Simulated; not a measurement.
# BePd: response to strain

Aim: deform BePd (zz strain of -2 %) and compute stress, forces and field gradients with LAPW, PAW and all-electron datasets made for the crystal.

Program: an electronic-structure code. Level of theory: DFT LDA, scalar-relativistic. These are calculated values, not measurements.

## 1. The starting structure

Symmetry: Pm-3m, No. 221, cubic system. The conventional cell has a = 2.813 Å, b = 2.813 Å, c = 2.813 Å, α = 90.00°, β = 90.00°, γ = 90.00°. Around Be (site symmetry m-3m) lie 8 Pd at 2.44 Å. Pd (site symmetry m-3m) has 8 Be at 2.44 Å as nearest neighbours.

As a file:

```cif
data_structure
_symmetry_space_group_name_H-M 'P 1'
_symmetry_Int_Tables_number 1
_cell_length_a 2.8130
_cell_length_b 2.8130
_cell_length_c 2.8130
_cell_angle_alpha 90.000
_cell_angle_beta 90.000
_cell_angle_gamma 90.000
_cell_volume 22.26
loop_
_atom_site_label
_atom_site_type_symbol
_atom_site_fract_x
_atom_site_fract_y
_atom_site_fract_z
_atom_site_occupancy
Be1 Be 0.00000 0.00000 0.00000 1
Pd1 Pd 0.50000 0.50000 0.50000 1
```

Atoms are numbered in the order of the input: Be1, Pd2.

## 2. After the deformation

Space group Pm-3m before, P4/mmm after.

## 3. Full-potential LAPW

input.yaml reads:

```yaml
crystal:
  lattice:
    - [2.813, 0.0, 0.0]
    - [0.0, 2.813, 0.0]
    - [0.0, 0.0, 2.75674]
  atoms:
    - { symbol: Be, position: [0.0, 0.0, 0.0] }
    - { symbol: Pd, position: [0.5, 0.5, 0.5] }
kpoints:
  mp_grid: { grid: [12, 12, 12] }
  band_path:
    path:
      - [0.0, 0.0, 0.0]
      - [0.0, 0.5, 0.0]
      - [0.5, 0.5, 0.0]
      - [0.0, 0.0, 0.0]
      - [0.0, 0.0, 0.5]
      - [0.0, 0.5, 0.5]
      - [0.5, 0.5, 0.5]
      - [0.0, 0.0, 0.5]
      - [0.0, 0.5, 0.0]
    npoints: 5
scf:
  occupations: { method: fermi_dirac, width: 0.08 }
hamiltonian:
  xc: lda
  pseudopotentials: { kind: all_electron, lapw: { basis_error: 0.001 } }
output:
  forces: true
  stress: true
  eigenvalues: true
```

On the command line:

```bash
$ dft run input.yaml --threads 1 --pin off --max-ram 3072MiB --backend cpu --events-out ev --progress --plain --runs-dir out
```

Standard output (excerpt; [...] marks lines left out):

```text
LAPW: plane waves up to 8.345 Å⁻¹, error target 1.0e-3 eV per atom; small_component_spin mean_spin; Be in spheres of 1.042 Å, 4 of its electrons in bands, Dirac shells []; Pd in spheres of 1.378 Å, 28 of its electrons in bands, Dirac shells []
[...]
Pseudopotentials: kind: all_electron
Pseudopotential: Be, LAPW, valence charge 4, Koelling and Harmon's equation, gaussian nucleus
Pseudopotential: Pd, LAPW, valence charge 28, Koelling and Harmon's equation, gaussian nucleus
Functional definition: SPW92
[...]
Crystal: 2 atoms, lattice volume = 21.814 Å³
Basis set: ecut = 265.3433659429414 eV, 203 PW (Γ), exchange–correlation at level 2
Bands: 20, of which v1, the nominal top of the filled ones, is band 16 counted from 1 (15 counted from 0)
Symmetry: 16 space group operations
Space group: P4/mmm (ITA 123), of the structure as read, at distance tolerance 2.8e-5 Å
k-points: 196 of 1728
[...]
SCF iter   1: F=—  HF=-137580.462958 eV  |F-HF|=—  |Δ(HF+E_count)|=         —  Δρ=1.02e-1  dr2=3.03e0  ethr=9.46e-3  ⟨swp⟩=2.0  Hψ=25067  notcnv=0
[...]
the basis was enlarged: its passes take 109.8 KiB over the memory plan, 1 of 1 planned eigensolver slots
[...]
SCF iter   8: F=-137577.238962 eV  HF=-137577.238962 eV  |F-HF|=1.37e-9  |Δ(HF+E_count)|=   5.50e-8  Δρ=1.42e-6  dr2=4.43e-10  ethr=1.04e-10  ⟨swp⟩=3.0  Hψ=11654  notcnv=0
[...]
NSCF: frozen V_eff on 41 k-points
SCF converged after 8 iterations
Free energy (F): -137577.238962 eV
[...]
E sigma→0 (E₀):  -137577.230777 eV
Entropy (-TS):   -0.016370 eV (-8.185 meV/atom)
Fermi energy:    18.393218 eV
[...]
--- Forces (eV/Å), atoms counted from 1 ---
  atom   1  Be     0.00000000     0.00000000     0.00000000
  atom   2  Pd    -0.00000000    -0.00000000     0.00000000
[...]
--- Stress (GPa, compression-positive) ---
       -4.925264      -0.000000      -0.000000
       -0.000000      -4.925264      -0.000000
       -0.000000      -0.000000      -3.310032
  P = ⅓ Tr σ = -4.3869 GPa (-43.869 kbar)
--- Band table (eV; the first three rows and the last of 196) ---
  k-point 0: bands = ["-307.5175", "-307.5130", "-307.5016", "-307.4991", "-307.4991", "-80.6644", "-66.8948", "-32.6055", "-32.6055", "-32.5946", "8.5928", "12.5997", "12.6672", "15.9665", "16.0665", "16.0665", "23.5167", "23.5167", "24.1140", "32.8346"]
[...]
```

Wall time 31 s (1 thread of Arm Neoverse V1, shared host); peak memory 0.5 GiB.

Result: pressure -4.39 GPa; no gap.

## 4. PAW on the default files

input.yaml reads:

```yaml
crystal:
  lattice:
    - [2.813, 0.0, 0.0]
    - [0.0, 2.813, 0.0]
    - [0.0, 0.0, 2.75674]
  atoms:
    - { symbol: Be, position: [0.0, 0.0, 0.0] }
    - { symbol: Pd, position: [0.5, 0.5, 0.5] }
kpoints:
  mp_grid: { grid: [12, 12, 12] }
scf:
  occupations: { method: fermi_dirac, width: 0.08 }
hamiltonian:
  xc: lda
  pseudopotentials: { kind: paw }
output:
  forces: true
  stress: true
  eigenvalues: true
  efg: { contact_densities: true }
```

On the command line:

```bash
$ dft run input.yaml --threads 1 --pin off --max-ram 3072MiB --backend cpu --events-out ev --progress --plain --runs-dir out
```

Standard output (excerpt; [...] marks lines left out):

```text
Pd: output.efg is read without spin–orbit coupling, which moves field gradients at and beside such atoms by some per cent and up to a factor of two; PAW files take it under magnetization.noncollinear and magnetization.spin_orbit
[...]
Pseudopotentials: kind: paw
Pseudopotential: Be, paw, valence charge 2, recommended cutoff 420 eV (normal)
Pseudopotential: Pd, paw, valence charge 18, recommended cutoff 420 eV (normal)
[... 1 set-up line as earlier in the session ...]
[...]
Crystal: 2 atoms, lattice volume = 21.814 Å³
Basis set: ecut = 420 eV, 437 PW (Γ)
Bands: 14, of which v1, the nominal top of the filled ones, is band 10 counted from 1 (9 counted from 0)
[... 2 set-up lines as earlier in the session ...]
k-points: 196 of 1728
[...]
--- Forces (eV/Å), atoms counted from 1 ---
  atom   1  Be     0.00000000     0.00000000     0.00000000
  atom   2  Pd     0.00000000    -0.00000000    -0.00000000
[...]
--- Stress (GPa, compression-positive) ---
       -4.883447      -0.000000      -0.000000
       -0.000000      -4.883447      -0.000000
       -0.000000      -0.000000      -3.272509
  P = ⅓ Tr σ = -4.3465 GPa (-43.465 kbar)
--- PAW observables at the nuclei: V_zz in 10²¹ V/m², potentials from the cell's mean, atoms counted from 1 ---
  atom   1  Be V_zz =    +0.017483   η = 0.0000   by run symmetry: allowed
            electrostatic potential = -251.929292 V   contact ρ = 232.464929 e/Å³
  atom   2  Pd V_zz =    -0.843907   η = 0.0000   by run symmetry: allowed
            electrostatic potential = -7251.559445 V   contact ρ = 862112.778926 e/Å³
--- Band table (eV; the first three rows and the last of 196) ---
  k-point 0: bands = ["-68.2542", "-33.9509", "-33.9509", "-33.9404", "7.2680", "11.2803", "11.3480", "14.6402", "14.7398", "14.7398", "22.1913", "22.1913", "22.7884", "31.5055"]
[...]
```

Run time: 4.9 s. Hardware: 1 thread of Arm Neoverse V1, shared host; peak memory 0.35 GiB.

This run gives: pressure -4.35 GPa; no gap; Vzz Be1 0.02 (η = 0.00), Pd2 -0.84 (η = 0.00) (10²¹ V/m²).

## 5. All-electron PAW on datasets made for the crystal

Edit input.yaml of step 4 so:

```diff
@@ -14,3 +14,3 @@
   xc: lda
-  pseudopotentials: { kind: paw }
+  pseudopotentials: { kind: all_electron, datasets: crystal }
 output:
```

On the command line:

```bash
$ dft run input.yaml --threads 1 --pin off --max-ram 3072MiB --backend cpu --events-out ev --progress --plain --runs-dir out
```

Standard output (excerpt; [...] marks lines left out):

```text
[...]
Pd: output.efg is read without spin–orbit coupling, which moves field gradients at and beside such atoms by some per cent and up to a factor of two; PAW files take it under magnetization.noncollinear and magnetization.spin_orbit
[...]
[... 1 set-up line as earlier in the session ...]
Pseudopotential: Be, paw, valence charge 2, recommended cutoff 280 eV (normal), Koelling and Harmon's equation, gaussian nucleus
Pseudopotential: Pd, paw, valence charge 18, recommended cutoff 280 eV (normal), Koelling and Harmon's equation, gaussian nucleus
[... 1 set-up line as earlier in the session ...]
[...]
Crystal: 2 atoms, lattice volume = 21.814 Å³
Basis set: ecut = 280 eV, 251 PW (Γ)
Bands: 10, of which v1, the nominal top of the filled ones, is band 6 counted from 1 (5 counted from 0)
[... 2 set-up lines as earlier in the session ...]
[...]
--- Forces (eV/Å), atoms counted from 1 ---
  atom   1  Be     0.00000000     0.00000000     0.00000000
  atom   2  Pd    -0.00000000    -0.00000000    -0.00000000
[...]
--- Stress (GPa, compression-positive) ---
       -4.920943      -0.000000      -0.000000
       -0.000000      -4.920943      -0.000000
       -0.000000      -0.000000      -3.305670
  P = ⅓ Tr σ = -4.3825 GPa (-43.825 kbar)
  It holds what live shells' own plane waves past their cutoff add
--- PAW observables at the nuclei: V_zz in 10²¹ V/m², potentials from the cell's mean, atoms counted from 1 ---
  atom   1  Be V_zz =    +0.022017   η = 0.0000   by run symmetry: allowed
            electrostatic potential = -250.146558 V   contact ρ = 232.495498 e/Å³
  atom   2  Pd V_zz =    -0.828122   η = 0.0000   by run symmetry: allowed
            electrostatic potential = -7247.524011 V   contact ρ = 862103.043092 e/Å³
--- Band table (eV; the first three rows and the last of 196) ---
  k-point 0: bands = ["8.5928", "12.5998", "12.6673", "15.9663", "16.0663", "16.0663", "23.5168", "23.5168"]
[...]
```

Wall time 13 s (1 thread of Arm Neoverse V1, shared host); peak memory 0.49 GiB.

In short: pressure -4.38 GPa; no gap; Vzz Be1 0.02 (η = 0.00), Pd2 -0.83 (η = 0.00) (10²¹ V/m²).

## 6. Side by side

Stress (GPa, compression positive):

| method | xx | yy | zz | yz | xz | xy |
| --- | --- | --- | --- | --- | --- | --- |
| LAPW | -4.93 | -4.93 | -3.31 | 0.00 | 0.00 | 0.00 |
| PAW | -4.88 | -4.88 | -3.27 | 0.00 | 0.00 | 0.00 |
| crystal datasets | -4.92 | -4.92 | -3.31 | 0.00 | 0.00 | 0.00 |

| method | pressure (GPa) | Vzz Be1 (10²¹ V/m²) | Vzz Pd2 (10²¹ V/m²) | SCF cycles, all passes |
| --- | --- | --- | --- | --- |
| LAPW | -4.39 | – | – | 8 |
| PAW | -4.35 | 0.02 | -0.84 | 6 |
| crystal datasets | -4.38 | 0.02 | -0.83 | 9 |

## 7. Summary of results

| quantity | value |
| --- | --- |
| pressure | LAPW -4.39, PAW -4.35, crystal datasets -4.38 GPa |
| largest shear or deviatoric stress (LAPW) | 1.08 GPa |

The largest part of the stress beyond the pressure is 1.08 GPa in size, in the zz component; the atoms are carried along and not relaxed. No run of the undeformed cell stands beside it, so the pressure holds what the given cell had before the change. PAW: stress within 0.04 GPa of LAPW. Crystal datasets: stress within 0.01 GPa of LAPW.
